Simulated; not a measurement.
**WHO+ (triplet): trial inputs and their diagnosis**

2 inputs are run for WHO+ (triplet) as typed; the log has to tell whether the result can be used and what must change.

Program: an electronic-structure code, Gaussian basis. Level of theory: the settings change from run to run. These are calculated values, not measurements.

21 further runs of the same task are left out: 3 for a known fault of the program, 9 that didn't finish, 9 set aside as unsound or not needed. Runs told in other sessions of the task aren't counted.

## (1) The geometry

The geometry is a PBE0/def2-TZVP stationary point (not a proven minimum) of the parent state, kept for this charge and spin. No spin-orbit coupling is included. Elements past krypton take def2 core potentials.

3 atoms, charge 1, spin multiplicity 3.

Atoms are counted from 1 here; the program's logs count them from 0.

Bond lengths: W1–O2 1.712 Å, O2–H3 0.973 Å. Angles: W1–O2–H3 180.0°.

## (2) Input 1

Contents of in.yaml:

```yaml
crystal:
  periodic: [false, false, false]
  atoms:
    - {symbol: W, position_ang: [0.300000, 0.050000, -0.246100]}
    - {symbol: O, position_ang: [0.000000, 0.000000, -0.246100]}
    - {symbol: H, position_ang: [0.000000, 0.000000, -1.219400]}
basis:
  gaussian: {orbitals: def2-SVP}
total_charge: 1
magnetization: {spin_polarized: false, initial_magnetization: 2}
correlation: {method: mp2, electrons: valence}
output: {forces: true}
```

Started as:

```
$ dft run in.yaml --threads 1 --pin off --events-out ev --progress --plain --max-ram 2393MiB
```

What it wrote:

```text
Functional definition: HF
  name "HF"
  cite "Fock, Z. Phys. 61, 126 (1930) doi:10.1007/BF01340294"
  parent pbe
  exchange = exact_x
  correlation = 0
498 factors; integrals over basis functions are off by at most 6.0e-4 eV
mean field evaluation 1: about -826.8605 eV, gradient 6.2e1 eV
mean field evaluation 2: about -827.1034 eV, gradient 6.2e1 eV
mean field evaluation 4: about -829.9484 eV, gradient 7.1e0 eV
mean field evaluation 8: about -830.0301 eV, gradient 3.0e-3 eV
a density is far from that of the atoms, so the factors are made again for it
567 factors; integrals over basis functions are off by at most 1.7e-4 eV
mean field evaluation 16: about -829.8037 eV, gradient 4.5e-4 eV
mean field evaluation 32: about -830.0303 eV, gradient 1.1e-5 eV
mean field -830.03027509 eV, -30.5030499949 hartree, gradient 5.9e-6 eV, S^2 2.000000; 1 other end points of the search recorded, 0 dependent functions left out
1 core orbitals not correlated: weight in the atoms' cores, before any rotation towards them, 0.936 or more for the frozen orbitals, at most 0.000 for the correlated occupied ones
reference -830.03027509 eV, -30.5030499949 hartree; 11, 9 occupied and 39, 41 virtual orbitals, 567 factors
second order -8.03358958 eV of doubles, -0.06229646 eV of singles
the calculation of the forces begins
Total energy: -838.12616113 eV, -30.8005683194 hartree
Atom 0 at     0.300000     0.050000    -0.246100 Å, force 21177.622924  3529.603821    41.742569 eV/Å
Atom 1 at     0.000000     0.000000    -0.246100 Å, force -21164.756625 -3527.459437     6.274773 eV/Å
Atom 2 at     0.000000     0.000000    -1.219400 Å, force   -12.866299    -2.144383   -48.017342 eV/Å
Dipole moment:     0.047401     0.007900    -0.323784 e Å
```

Wall time 1.3 s (1 thread of Arm Neoverse V2, shared host).

Diagnosis: The run converged, which proves nothing about the input. One atom lies on top of another. The shortest distance is 0.30 Å, against 0.97 Å in the geometry of step 1. Its energy belongs to another geometry. Cure: restore its position.

## (3) Input 2

Contents of in.yaml:

```yaml
crystal:
  periodic: [false, false, false]
  atoms:
    - {symbol: W, position_ang: [0.000000, 0.000000, 1.465500]}
    - {symbol: O, position_ang: [0.000000, 0.000000, -0.246100]}
    - {symbol: H, position_ang: [0.000000, 0.000000, -1.219400]}
basis:
  gaussian: {orbitals: def2-SVP}
total_charge: 1
magnetization: {spin_polarized: false, initial_magnetization: 2}
correlation: {method: ccsd_t, frozen_orbitals: {W: 20}}
accuracy: high
scf: {lower_state_search: off}
```

Launched as before.

What it wrote:

```text
Functional definition: HF
  name "HF"
  cite "Fock, Z. Phys. 61, 126 (1930) doi:10.1007/BF01340294"
  parent pbe
  exchange = exact_x
  correlation = 0
these checks for a lower state are left out or cut short: stability, starts, cluster_reference, orbital_swaps, neighbouring_geometries, increment
Error: "frozen_orbitals" has no count for O
```

Wall time 0.03 s (1 thread of Arm Neoverse V2, shared host).

What is wrong: The run was refused. The frozen-orbital counts are incomplete or too large. Fix: leave frozen_orbitals out, or give each element a count that its core has.

## (4) How the runs ended

| input | level | ended | cause | time |
| --- | --- | --- | --- | --- |
| 1 | MP2 on ROHF/def2-SVP | converged | one atom lies on top of another | 1.3 s |
| 2 | CCSD(T) on ROHF/def2-SVP | refused | the frozen-orbital counts are incomplete or too large | 0.03 s |

1 converged, 1 refused. The input that converges on a wrong geometry or spin is the dangerous one: no error points at it, so geometry and ⟨S²⟩ have to be checked.
